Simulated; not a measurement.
# CsCu4: one candidate of a structure search, part 2 of 3

Where does this trial cell of CsCu4 go when cell and atoms are let free?

DFT PBE, scalar-relativistic, plane waves, PAW. The steps go on from the part before.

### 3 A loose first relaxation

input.yaml reads:

```yaml
crystal:
  lattice:
    - [4.51714166, 0.0, 0.0]
    - [0.0, 4.51714166, 0.0]
    - [0.0, 0.0, 4.51714166]
  atoms:
    - { symbol: Cs, position: [0.5, 0.5, 0.5] }
    - { symbol: Cu, position: [0.0, 0.5, 0.5] }
    - { symbol: Cu, position: [0.5, 0.5, 0.0] }
    - { symbol: Cu, position: [0.5, 0.0, 0.5] }
    - { symbol: Cu, position: [0.0, 0.0, 0.0] }
basis:
  ecutwfc: 420
kpoints:
  mp_grid: { grid: [4, 4, 4] }
hamiltonian:
  xc: pbe
scf:
  occupations: { method: gaussian, width: 0.1 }
  lower_state_search: "off"
output:
  forces: true
  stress: true
  eigenvalues: true
relax:
  adjacent_minimum: "off"
  f_tol: 0.04
  max_steps: 70
  cell: { stress_tol: 0.4 }
```

Launch:

```
$ dft run input.yaml --threads 1 --pin off --max-ram 2048MiB --backend cpu --events-out ev --progress --plain --runs-dir out
```

The log of the run:

```text
Warning: RAYON_NUM_THREADS=1 ignored (pool sized by the plan → 1); use --threads N
Engine: dft, aarch64-unknown-linux-gnu
Pseudopotentials: kind: paw
Pseudopotential: Cs, paw, valence charge 9, recommended cutoff 420 eV (normal), Cs.paw
Pseudopotential: Cu, paw, valence charge 19, recommended cutoff 420 eV (normal), Cu.paw
Functional definition: PBE
  parameter kappa = 0.804
  parameter beta = 0.06672455060314922
  exchange = pbe_x(kappa = kappa, mu = beta*pi^2/3)
  correlation = pbe_c(beta = beta)
Crystal: 5 atoms, lattice volume = 92.170 Å³
Basis set: ecut = 420 eV, 1791 PW (Γ), exchange–correlation on 64×64×64 points (8 copies of the dense FFT grid, shifted against one another)
Bands: 51, of which v1, the nominal top of the filled ones, is band 43 counted from 1 (42 counted from 0)
Symmetry: 48 space group operations
Space group: Pm-3m (ITA 221), of the structure as read, at distance tolerance 4.5e-5 Å
k-points: 10 of 64
Non-local potential: Cs, projectors of the file, l = 0: 3, l = 1: 2, l = 2: 2, l = 3: 2
Non-local potential: Cu, projectors of the file, l = 0: 3, l = 1: 2, l = 2: 3, l = 3: 1
PAW form: soft (Blöchl's): semilocal exchange-correlation on the pseudo side does not see the compensation charge
PAW one-centre angular grid: Cs, 194 points (default); XC on 64 Gauss nodes
PAW one-centre angular grid: Cu, 590 points (default); XC on 64 Gauss nodes
Initial density: superposition of atomic densities (neutral atoms: chi_scale 0, normalization atom), corrected by the library's trained network
Initial wavefunctions: pseudopotential atomic-orbital guess
Functional: x = pbe(κ = 0.804, μ = 0.2195149727645171), c = pbe(β = 0.06672455060314922)
SCF iter   1: F=—  HF=-32159.007196 eV  |F-HF|=—  |Δ(HF+E_count)|=         —  Δρ=5.95e-2  dr2=2.90e0  ethr=1.77e-3  ⟨swp⟩=8.3  Hψ=2226  notcnv=0  defer=1
preconditioner: auto → Resta (q_TF=auto, 2.692 Å⁻¹)  ε∞=10.9  [insulator: Δε(μ)=0.132 eV  Ē_g=8.928 eV  σ=0.100 eV  W_gap=0.60  n_scr=26 (ndim 8)  ℏωp=28.2 eV  f_vac=0.000  D(μ)=4.29/eV (n_scr^D=32)  ε∞_Penn≈10.9]
SCF iter   2: F=—  HF=-32158.528348 eV  |F-HF|=—  |Δ(HF+E_count)|=   4.79e-1  Δρ=1.86e-2  dr2=3.36e-1  ethr=1.77e-3  ⟨swp⟩=2.0  Hψ=862  notcnv=0  defer=24
preconditioner: auto → Kerker (q_TF=auto, 2.692 Å⁻¹)  [metal: Δε(μ)=0.056 eV  Ē_g=8.910 eV  σ=0.100 eV  W_gap=0.30  n_scr=26 (ndim 8)  ℏωp=28.2 eV  f_vac=0.000  D(μ)=5.90/eV (n_scr^D=56)]
SCF iter   3: F=—  HF=-32158.429322 eV  |F-HF|=—  |Δ(HF+E_count)|=   9.90e-2  Δρ=1.28e-2  dr2=2.28e-1  ethr=3.95e-4  ⟨swp⟩=2.0  Hψ=949  notcnv=0  defer=24
SCF iter   4: F=—  HF=-32158.390362 eV  |F-HF|=—  |Δ(HF+E_count)|=   3.90e-2  Δρ=8.15e-3  dr2=6.37e-2  ethr=2.68e-4  ⟨swp⟩=2.0  Hψ=664  notcnv=0  defer=24
SCF iter   5: F=—  HF=-32158.393082 eV  |F-HF|=—  |Δ(HF+E_count)|=   2.72e-3  Δρ=7.24e-3  dr2=3.26e-2  ethr=7.50e-5  ⟨swp⟩=2.0  Hψ=853  notcnv=0  defer=24
SCF iter   6: F=—  HF=-32158.383213 eV  |F-HF|=—  |Δ(HF+E_count)|=   9.87e-3  Δρ=2.33e-3  dr2=3.39e-3  ethr=3.84e-5  ⟨swp⟩=2.1  Hψ=778  notcnv=0  defer=24
SCF iter   7: F=—  HF=-32158.383991 eV  |F-HF|=—  |Δ(HF+E_count)|=   7.78e-4  Δρ=6.05e-4  dr2=6.32e-4  ethr=3.99e-6  ⟨swp⟩=2.0  Hψ=699  notcnv=0  defer=24
SCF iter   8: F=—  HF=-32158.383925 eV  |F-HF|=—  |Δ(HF+E_count)|=   6.60e-5  Δρ=1.61e-4  dr2=3.87e-5  ethr=7.44e-7  ⟨swp⟩=2.0  Hψ=686  notcnv=0  defer=24
SCF iter   9: F=—  HF=-32158.383940 eV  |F-HF|=—  |Δ(HF+E_count)|=   1.47e-5  Δρ=1.28e-4  dr2=1.29e-5  ethr=4.55e-8  ⟨swp⟩=2.0  Hψ=792  notcnv=0  defer=24
SCF iter  10: F=—  HF=-32158.383939 eV  |F-HF|=—  |Δ(HF+E_count)|=   1.43e-6  Δρ=9.65e-6  dr2=8.85e-8  ethr=1.18e-10  ⟨swp⟩=10.1  Hψ=2497  notcnv=0
SCF iter  11: F=-32158.383939 eV  HF=-32158.383939 eV  |F-HF|=8.43e-9  |Δ(HF+E_count)|=   2.62e-8  Δρ=5.30e-6  dr2=2.81e-8  ethr=1.04e-10  ⟨swp⟩=3.9  Hψ=1472  notcnv=0
SCF 1 converged in 11 iterations: F = -32158.383939 eV  dr2 = 2.81e-8
relax step   1: F+E_penalty+E_count = -32158.38393855 eV  Δ(F+E_penalty+E_count) = +0.000e0 eV  max|allowed force component| = 7.768e-29 eV/Å  Δτ_max = 0.0000 Å  P = +24.385 GPa  Ω = 92.170 Å³  (11 SCF iters, dr2 threshold 1.00e-7 eV, accepted)
Crystal: 5 atoms, lattice volume = 106.374 Å³
Basis set: ecut = 420 eV, 2103 PW (Γ), exchange–correlation on 64×64×64 points (8 copies of the dense FFT grid, shifted against one another)
Initial density: handed on by an earlier stage of this run
Initial wavefunctions: those handed on with the density
iter 1 solved again at ethr=1.15e-3 eV; its pass at ethr=3.10e-3 eV (dr2=9.74e-1 eV) is discarded
SCF iter   1: F=—  HF=-32160.098011 eV  |F-HF|=—  |Δ(HF+E_count)|=         —  Δρ=3.38e-2  dr2=9.76e-1  ethr=1.15e-3  ⟨swp⟩=1.1  Hψ=2657  notcnv=0
preconditioner: auto → Resta (q_TF=auto, 2.628 Å⁻¹)  ε∞=10.7  [insulator: Δε(μ)=0.123 eV  Ē_g=8.417 eV  σ=0.100 eV  W_gap=0.58  n_scr=26 (ndim 8)  ℏωp=26.2 eV  f_vac=0.000  D(μ)=5.59/eV (n_scr^D=56)  ε∞_Penn≈10.7]
SCF iter   2: F=—  HF=-32159.931833 eV  |F-HF|=—  |Δ(HF+E_count)|=   1.66e-1  Δρ=6.40e-3  dr2=4.46e-2  ethr=1.15e-3  ⟨swp⟩=2.0  Hψ=816  notcnv=0
SCF iter   3: F=—  HF=-32159.907377 eV  |F-HF|=—  |Δ(HF+E_count)|=   2.45e-2  Δρ=5.21e-3  dr2=4.06e-2  ethr=5.24e-5  ⟨swp⟩=2.0  Hψ=881  notcnv=0  defer=3
SCF iter   4: F=—  HF=-32159.899587 eV  |F-HF|=—  |Δ(HF+E_count)|=   7.79e-3  Δρ=1.87e-3  dr2=2.78e-3  ethr=4.77e-5  ⟨swp⟩=2.0  Hψ=695  notcnv=0  defer=3
SCF iter   5: F=—  HF=-32159.900924 eV  |F-HF|=—  |Δ(HF+E_count)|=   1.34e-3  Δρ=1.36e-3  dr2=1.50e-3  ethr=3.27e-6  ⟨swp⟩=2.0  Hψ=738  notcnv=0  defer=3
SCF iter   6: F=—  HF=-32159.900650 eV  |F-HF|=—  |Δ(HF+E_count)|=   2.74e-4  Δρ=2.95e-4  dr2=1.11e-4  ethr=1.77e-6  ⟨swp⟩=2.0  Hψ=705  notcnv=0  defer=3
SCF iter   7: F=—  HF=-32159.900572 eV  |F-HF|=—  |Δ(HF+E_count)|=   7.82e-5  Δρ=7.96e-5  dr2=8.53e-6  ethr=1.30e-7  ⟨swp⟩=2.4  Hψ=704  notcnv=0  defer=3
SCF iter   8: F=—  HF=-32159.900574 eV  |F-HF|=—  |Δ(HF+E_count)|=   2.03e-6  Δρ=3.23e-5  dr2=1.26e-6  ethr=1.00e-8  ⟨swp⟩=2.0  Hψ=724  notcnv=0  defer=3
SCF iter   9: F=-32159.900574 eV  HF=-32159.900574 eV  |F-HF|=1.03e-7  |Δ(HF+E_count)|=   5.10e-8  Δρ=1.03e-5  dr2=1.11e-7  ethr=5.88e-10  ⟨swp⟩=9.0  Hψ=2121  notcnv=0
SCF 2 converged in 9 iterations: F = -32159.900574 eV  dr2 = 1.11e-7
relax step   2: F+E_penalty+E_count = -32159.90057394 eV  Δ(F+E_penalty+E_count) = -1.517e0 eV  max|allowed force component| = 2.574e-29 eV/Å  Δτ_max = 0.0000 Å  P = +11.983 GPa  Ω = 106.374 Å³  energy of the carried Pulay correction = -5.894e-3 eV  (9 SCF iters, dr2 threshold 5.00e-7 eV, accepted)
Crystal: 5 atoms, lattice volume = 121.906 Å³
Basis set: ecut = 420 eV, 2373 PW (Γ), exchange–correlation on 64×64×64 points (8 copies of the dense FFT grid, shifted against one another)
iter 1 solved again at ethr=9.97e-4 eV; its pass at ethr=3.10e-3 eV (dr2=8.48e-1 eV) is discarded
SCF iter   1: F=—  HF=-32160.845071 eV  |F-HF|=—  |Δ(HF+E_count)|=         —  Δρ=2.90e-2  dr2=8.49e-1  ethr=9.97e-4  ⟨swp⟩=1.0  Hψ=2722  notcnv=0
preconditioner: auto → Kerker (q_TF=auto, 2.569 Å⁻¹)  [metal: Δε(μ)=0.031 eV  Ē_g=7.782 eV  σ=0.100 eV  W_gap=0.17  n_scr=32 (ndim 8)  ℏωp=24.5 eV  f_vac=0.004  D(μ)=5.49/eV (n_scr^D=56)]
SCF iter   2: F=—  HF=-32160.767392 eV  |F-HF|=—  |Δ(HF+E_count)|=   7.77e-2  Δρ=2.07e-2  dr2=2.51e-1  ethr=9.97e-4  ⟨swp⟩=2.2  Hψ=830  notcnv=0
SCF iter   3: F=—  HF=-32160.690938 eV  |F-HF|=—  |Δ(HF+E_count)|=   7.65e-2  Δρ=5.52e-3  dr2=5.70e-2  ethr=2.96e-4  ⟨swp⟩=2.0  Hψ=925  notcnv=0  defer=16
SCF iter   4: F=—  HF=-32160.675788 eV  |F-HF|=—  |Δ(HF+E_count)|=   1.52e-2  Δρ=2.60e-3  dr2=9.06e-3  ethr=6.71e-5  ⟨swp⟩=2.0  Hψ=732  notcnv=0  defer=16
SCF iter   5: F=—  HF=-32160.677122 eV  |F-HF|=—  |Δ(HF+E_count)|=   1.33e-3  Δρ=1.95e-3  dr2=3.23e-3  ethr=1.07e-5  ⟨swp⟩=2.0  Hψ=726  notcnv=0  defer=16
SCF iter   6: F=—  HF=-32160.676860 eV  |F-HF|=—  |Δ(HF+E_count)|=   2.61e-4  Δρ=7.15e-4  dr2=7.46e-4  ethr=3.80e-6  ⟨swp⟩=2.1  Hψ=820  notcnv=0  defer=16
SCF iter   7: F=—  HF=-32160.676782 eV  |F-HF|=—  |Δ(HF+E_count)|=   7.82e-5  Δρ=1.85e-4  dr2=1.02e-4  ethr=8.78e-7  ⟨swp⟩=2.0  Hψ=668  notcnv=0  defer=16
SCF iter   8: F=—  HF=-32160.676645 eV  |F-HF|=—  |Δ(HF+E_count)|=   1.37e-4  Δρ=1.06e-4  dr2=2.03e-5  ethr=1.20e-7  ⟨swp⟩=2.0  Hψ=772  notcnv=0  defer=16
SCF iter   9: F=—  HF=-32160.676643 eV  |F-HF|=—  |Δ(HF+E_count)|=   1.43e-6  Δρ=6.81e-5  dr2=5.75e-6  ethr=2.38e-8  ⟨swp⟩=2.0  Hψ=689  notcnv=0  defer=16
SCF iter  10: F=-32160.676643 eV  HF=-32160.676643 eV  |F-HF|=5.94e-8  |Δ(HF+E_count)|=   5.63e-7  Δρ=1.02e-5  dr2=1.38e-7  ethr=5.88e-10  ⟨swp⟩=9.0  Hψ=2535  notcnv=0
SCF 3 converged in 10 iterations: F = -32160.676643 eV  dr2 = 1.38e-7
relax step   3: F+E_penalty+E_count = -32160.67664251 eV  Δ(F+E_penalty+E_count) = -7.761e-1 eV  max|allowed force component| = 5.462e-29 eV/Å  Δτ_max = 0.0000 Å  P = +4.630 GPa  Ω = 121.906 Å³  energy of the carried Pulay correction = -1.145e-2 eV  (10 SCF iters, dr2 threshold 5.00e-7 eV, accepted)
[... 14 lines left out ...]
relax step   4: F+E_penalty+E_count = -32160.83317211 eV  Δ(F+E_penalty+E_count) = -1.565e-1 eV  max|allowed force component| = 2.056e-29 eV/Å  Δτ_max = 0.0000 Å  P = -0.519 GPa  Ω = 134.213 Å³  energy of the carried Pulay correction = -1.533e-2 eV  (9 SCF iters, dr2 threshold 5.00e-7 eV, accepted)
[... 12 lines left out ...]
relax step   5: F+E_penalty+E_count = -32160.83547929 eV  Δ(F+E_penalty+E_count) = -2.307e-3 eV  max|allowed force component| = 1.362e-28 eV/Å  Δτ_max = 0.0000 Å  P = +0.068 GPa  Ω = 132.861 Å³  energy of the carried Pulay correction = -1.492e-2 eV  (7 SCF iters, dr2 threshold 5.00e-7 eV, accepted)
[... 16 lines left out ...]
relax step   6: F+E_penalty+E_count = -32161.01644942 eV  Δ(F+E_penalty+E_count) = -1.810e-1 eV  max|allowed force component| = 2.659e-28 eV/Å  Δτ_max = 0.0000 Å  P = +3.001 GPa  Ω = 132.861 Å³  stress off target by 3.00e0 GPa  SCF on the basis re-selected at this cell (its energy is not comparable with the rows above)  (11 SCF iters)
[... 13 lines left out ...]
relax step   7: F+E_penalty+E_count = -32161.11833249 eV  Δ(F+E_penalty+E_count) = -1.019e-1 eV  max|allowed force component| = 1.938e-29 eV/Å  Δτ_max = 0.0000 Å  P = +1.852 GPa  Ω = 139.828 Å³  energy of the carried Pulay correction = -2.336e-3 eV  (7 SCF iters, dr2 threshold 5.00e-7 eV, accepted)
[... 14 lines left out ...]
relax step   8: F+E_penalty+E_count = -32161.20815755 eV  Δ(F+E_penalty+E_count) = -8.983e-2 eV  max|allowed force component| = 3.557e-28 eV/Å  Δτ_max = 0.0000 Å  P = +0.719 GPa  Ω = 152.731 Å³  energy of the carried Pulay correction = -9.263e-3 eV  (9 SCF iters, dr2 threshold 5.00e-7 eV, accepted)
[... 13 lines left out ...]
relax step   9: F+E_penalty+E_count = -32161.22026206 eV  Δ(F+E_penalty+E_count) = -1.210e-2 eV  max|allowed force component| = 5.866e-29 eV/Å  Δτ_max = 0.0000 Å  P = -0.190 GPa  Ω = 163.869 Å³  energy of the carried Pulay correction = -1.548e-2 eV  (8 SCF iters, dr2 threshold 5.00e-7 eV, accepted)
Basis set: ecut = 420 eV, 3191 PW (Γ), exchange–correlation on 80×80×80 points (8 copies of the dense FFT grid, shifted against one another)
iter 1 solved again at ethr=7.02e-6 eV; its pass at ethr=3.10e-3 eV (dr2=5.96e-3 eV) is discarded
SCF iter   1: F=—  HF=-32161.009806 eV  |F-HF|=—  |Δ(HF+E_count)|=         —  Δρ=2.79e-3  dr2=2.07e-3  ethr=7.02e-6  ⟨swp⟩=2.4  Hψ=2917  notcnv=0
preconditioner: auto → LDOS  [insulator: Δε(μ)=0.201 eV  Ē_g=6.500 eV  σ=0.100 eV  W_gap=0.71  n_scr=32 (ndim 8)  ℏωp=21.1 eV  f_vac=0.106  D(μ)=4.73/eV (n_scr^D=26)  ε∞_Penn≈11.6  β→1.0]
SCF iter   2: F=—  HF=-32161.237999 eV  |F-HF|=—  |Δ(HF+E_count)|=   2.28e-1  Δρ=5.17e-3  dr2=2.82e-2  ethr=2.43e-6  ⟨swp⟩=2.7  Hψ=1056  notcnv=0  recentre
SCF iter   3: F=—  HF=-32161.142678 eV  |F-HF|=—  |Δ(HF+E_count)|=   9.53e-2  Δρ=1.67e-3  dr2=2.26e-4  ethr=2.43e-6  ⟨swp⟩=2.1  Hψ=949  notcnv=0
SCF iter   4: F=—  HF=-32161.226068 eV  |F-HF|=—  |Δ(HF+E_count)|=   8.34e-2  Δρ=7.41e-4  dr2=4.34e-4  ethr=2.65e-7  ⟨swp⟩=2.6  Hψ=957  notcnv=0
SCF iter   5: F=—  HF=-32161.231795 eV  |F-HF|=—  |Δ(HF+E_count)|=   5.73e-3  Δρ=6.00e-4  dr2=3.68e-4  ethr=2.65e-7  ⟨swp⟩=2.0  Hψ=795  notcnv=0
SCF iter   6: F=—  HF=-32161.232109 eV  |F-HF|=—  |Δ(HF+E_count)|=   3.14e-4  Δρ=2.69e-4  dr2=7.89e-5  ethr=2.65e-7  ⟨swp⟩=2.0  Hψ=556  notcnv=0
SCF iter   7: F=—  HF=-32161.232335 eV  |F-HF|=—  |Δ(HF+E_count)|=   2.26e-4  Δρ=6.03e-5  dr2=4.49e-6  ethr=9.28e-8  ⟨swp⟩=2.0  Hψ=556  notcnv=0
SCF iter   8: F=—  HF=-32161.232323 eV  |F-HF|=—  |Δ(HF+E_count)|=   1.22e-5  Δρ=1.58e-5  dr2=3.20e-7  ethr=5.28e-9  ⟨swp⟩=2.0  Hψ=707  notcnv=0
SCF iter   9: F=—  HF=-32161.232323 eV  |F-HF|=—  |Δ(HF+E_count)|=   9.60e-8  Δρ=2.65e-6  dr2=8.14e-9  ethr=3.76e-10  ⟨swp⟩=2.0  Hψ=699  notcnv=0
SCF iter  10: F=-32161.232323 eV  HF=-32161.232323 eV  |F-HF|=6.91e-11  |Δ(HF+E_count)|=   5.17e-9  Δρ=5.06e-7  dr2=4.07e-10  ethr=3.76e-12  ⟨swp⟩=6.3  Hψ=1789  notcnv=0
SCF 10 converged in 10 iterations: F = -32161.232323 eV  dr2 = 4.07e-10
relax step  10: F+E_penalty+E_count = -32161.23232305 eV  Δ(F+E_penalty+E_count) = -1.206e-2 eV  max|allowed force component| = 2.164e-29 eV/Å  Δτ_max = 0.0000 Å  P = -0.058 GPa  Ω = 163.869 Å³  stress off target by 5.78e-2 GPa  SCF on the basis re-selected at this cell (its energy is not comparable with the rows above)  (10 SCF iters)
basis re-selected at this cell: Δ(F+E_penalty+E_count) = -1.206e-2 eV, ΔP = +0.132 GPa vs the last step (what re-selecting the basis moved, of the pressure what is left beyond the Pulay correction that the steps carried, after the strain that the cell walked since its last selection, with what the two solves' SCF thresholds leave and, on support functions, any second-order correction that the steps lacked; it is no measure of the basis error at this ecutwfc). The dense FFT grid was sized anew with the basis: this SCF ran on 40×40×40 points, the steps before it on 36×36×36, so part of this shift can come from that change (see relax.cell in the input reference). This SCF's stress stands 5.78e-2 GPa from its target on what of the cell is left free (relax.cell.stress_tol is 4.00e-1 GPa) and its largest allowed force component is 2.16e-29 eV/Å (relax.f_tol is 4.00e-2 eV/Å): within both
SCF converged after 10 iterations
Free energy (F): -32161.232323 eV
Harris-Foulkes:  -32161.232323 eV  (|F-HF|=6.91e-11)
Internal energy: -32161.208729 eV  (E = F + TS)
E sigma→0 (E₀):  -32161.220526 eV
Entropy (-TS):   -0.023594 eV (-4.719 meV/atom)
Fermi energy:    4.724709 eV
--- Per-component energies (eV) ---
  E_band       = -2312.418636
  E_kinetic    = 1344.792915
  E_local      = -23912.661002  (includes V_loc(G=0)·N_el)
  E_nonlocal   = 1647.228772
  E_hartree    = 10551.257799
  E_xc         = -517.265856
  E_vxc        = -567.983595  (∫ρ·V_xc dr)
  E_paw        = -11771.213198  (= ΣΔE_a)
  E_vpaw       = -1926.308826  (= ΣTr[D̂ρ^β])
  E_aug_tail   = 0.001179  (compensation charges beyond the density's cutoff)
  E_ewald      = -9503.349337
  E_smearing   = -0.023594  (= −TS)
  E_closure    = -0.000000  (closes the sum)
  Σ components = -32161.232323   (vs F -32161.232323, Δ=0.00e0)
--- Forces (eV/Å), atoms counted from 1 ---
  atom   1  Cs     0.00000000    -0.00000000     0.00000000
  atom   2  Cu     0.00000000    -0.00000000    -0.00000000
  atom   3  Cu    -0.00000000     0.00000000     0.00000000
  atom   4  Cu    -0.00000000     0.00000000     0.00000000
  atom   5  Cu    -0.00000000     0.00000000    -0.00000000
  max |Σ_I F_I| component: 1.80e-29 eV/Å
--- Stress (GPa, compression-positive) ---
       -0.057836       0.000000      -0.000000
        0.000000      -0.057836       0.000000
       -0.000000       0.000000      -0.057836
  P = ⅓ Tr σ = -0.0578 GPa (-0.578 kbar)
--- Band table (eV; the first three rows and the last of 10) ---
  k-point 0: bands = ["-106.8508", "-106.8508", "-106.8508", "-106.0106", "-64.4238", "-64.4238", "-64.4238", "-64.1833", "-64.1833", "-64.1833", "-64.1832", "-64.1832", "-64.1832", "-63.4330", "-63.4330", "-63.4330", "-17.5310", "-4.6538", "-4.6538", "-4.6538", "1.4722", "2.3035", "2.3035", "2.4320", "2.4320", "2.4320", "2.8428", "2.8717", "2.8717", "2.9563", "2.9563", "2.9563", "3.0538", "3.0538", "3.0538", "3.1948", "3.6902", "3.6902", "3.7777", "3.7777", "3.7777", "4.5888", "4.5888", "6.4907", "7.3710", "7.3710", "7.3710", "10.1105", "10.1105", "10.1105", "10.1521"]
  k-point 1: bands = ["-106.8508", "-106.8508", "-106.8508", "-106.0106", "-64.4238", "-64.4238", "-64.4238", "-64.1833", "-64.1833", "-64.1833", "-64.1832", "-64.1832", "-64.1832", "-63.4331", "-63.4331", "-63.4330", "-17.5243", "-4.8365", "-4.6558", "-4.6558", "1.8216", "2.3147", "2.4421", "2.5159", "2.5159", "2.5687", "2.8504", "2.9166", "2.9166", "2.9307", "2.9563", "2.9819", "3.0460", "3.0571", "3.0571", "3.1696", "3.6923", "3.7099", "3.7505", "3.7505", "3.7768", "4.2968", "4.5753", "5.9444", "7.3194", "7.3194", "8.6459", "9.1362", "9.1362", "9.2514", "10.2023"]
  k-point 2: bands = ["-106.8509", "-106.8508", "-106.8508", "-106.0106", "-64.4238", "-64.4238", "-64.4238", "-64.1833", "-64.1832", "-64.1832", "-64.1832", "-64.1832", "-64.1832", "-63.4331", "-63.4331", "-63.4331", "-17.5176", "-5.0032", "-4.6578", "-4.6578", "2.3248", "2.4525", "2.5165", "2.5282", "2.6340", "2.6340", "2.6895", "2.8441", "2.8441", "2.9564", "3.0163", "3.0380", "3.0609", "3.0609", "3.1200", "3.1405", "3.7063", "3.7239", "3.7239", "3.7334", "3.7758", "3.8316", "4.5592", "6.9072", "7.1832", "7.1832", "8.1058", "8.7217", "9.1026", "9.1026", "10.2575"]
  k-point 9: bands = ["-106.8508", "-106.8508", "-106.8508", "-106.0106", "-64.4240", "-64.4237", "-64.4237", "-64.1833", "-64.1833", "-64.1833", "-64.1832", "-64.1832", "-64.1832", "-63.4330", "-63.4330", "-63.4330", "-17.4909", "-5.0000", "-5.0000", "-5.0000", "2.6610", "2.6610", "2.6610", "2.7377", "2.7766", "2.7766", "2.7766", "3.1085", "3.1085", "3.1231", "3.1231", "3.1231", "3.1416", "3.1416", "3.1416", "3.7284", "3.7284", "3.7284", "3.7807", "3.7807", "4.9677", "5.0362", "5.0362", "5.0362", "5.9025", "5.9025", "5.9025", "7.8035", "8.1729", "8.1729", "11.3341"]
--- Relaxed structure (8 steps of the walk, 8 accepted, 2 SCFs on fresh bases) ---
  F+E_penalty+E_count = -32161.23232305 eV   max|allowed force component| = 2.164e-29 eV/Å   (the final SCF, on the basis selected at the relaxed cell)
  cell:  # Å, volume = 163.8692 Å³
    - [5.47224793579021, -1.4063300948077631e-33, -2.0864241064195053e-33]
    - [2.6381227884054327e-33, 5.47224793579021, -3.20988324064539e-35]
    - [-2.0864241064195053e-33, 9.950638046000717e-34, 5.472247935790209]
  atoms:
    - { symbol: Cs, position: [0.5, 0.5, 0.5] }
    - { symbol: Cu, position: [-4.405723262699903e-35, 0.5, 0.5] }
    - { symbol: Cu, position: [0.5, 0.5, 2.2739216839681533e-35] }
    - { symbol: Cu, position: [0.5, 1.634381210065857e-35, 0.5] }
    - { symbol: Cu, position: [-1.3643530103494724e-34, 1.1014308156591374e-35, -1.989681473447416e-35] }
```

Wall time 50 s (1 thread of Arm Neoverse V1, shared host); peak memory 0.43 GiB.

The steps of the relaxation:

| step | energy from step 1 (eV/cell) | largest force component (eV/Å) | pressure (GPa) | volume (Å³) |
| --- | --- | --- | --- | --- |
| 1 | 0.0000 | 0.0000 | 24.38 | 92.17 |
| 2 | -1.5166 | 0.0000 | 11.98 | 106.37 |
| 3 | -2.2927 | 0.0000 | 4.63 | 121.91 |
| 4 | -2.4492 | 0.0000 | -0.52 | 134.21 |
| 5 | -2.4515 | 0.0000 | 0.07 | 132.86 |
| 6 | -2.6325 | 0.0000 | 3.00 | 132.86 |
| 7 | -2.7344 | 0.0000 | 1.85 | 139.83 |
| 8 | -2.8242 | 0.0000 | 0.72 | 152.73 |
| 9 | -2.8363 | 0.0000 | -0.19 | 163.87 |
| 10 | -2.8484 | 0.0000 | -0.06 | 163.87 |

Step 1 is the start. Steps 6, 10 each repeat the geometry before them on a plane-wave basis chosen anew, so the energy can jump there without any move.

|  | before | after | change |
| --- | --- | --- | --- |
| a (Å) | 4.517 | 5.472 | +21.1 % |
| b (Å) | 4.517 | 5.472 | +21.1 % |
| c (Å) | 4.517 | 5.472 | +21.1 % |
| volume (Å³/atom) | 18.43 | 32.77 | +77.8 % |
| shortest distance (Å) | 2.259 | 2.736 | +21.1 % |
| space group (0.01 Å) | Pm-3m | Pm-3m | same |

The run keeps the 48 symmetry operations of the start, so it could not have lowered the symmetry.

(Part 2 of 3 ends here.)
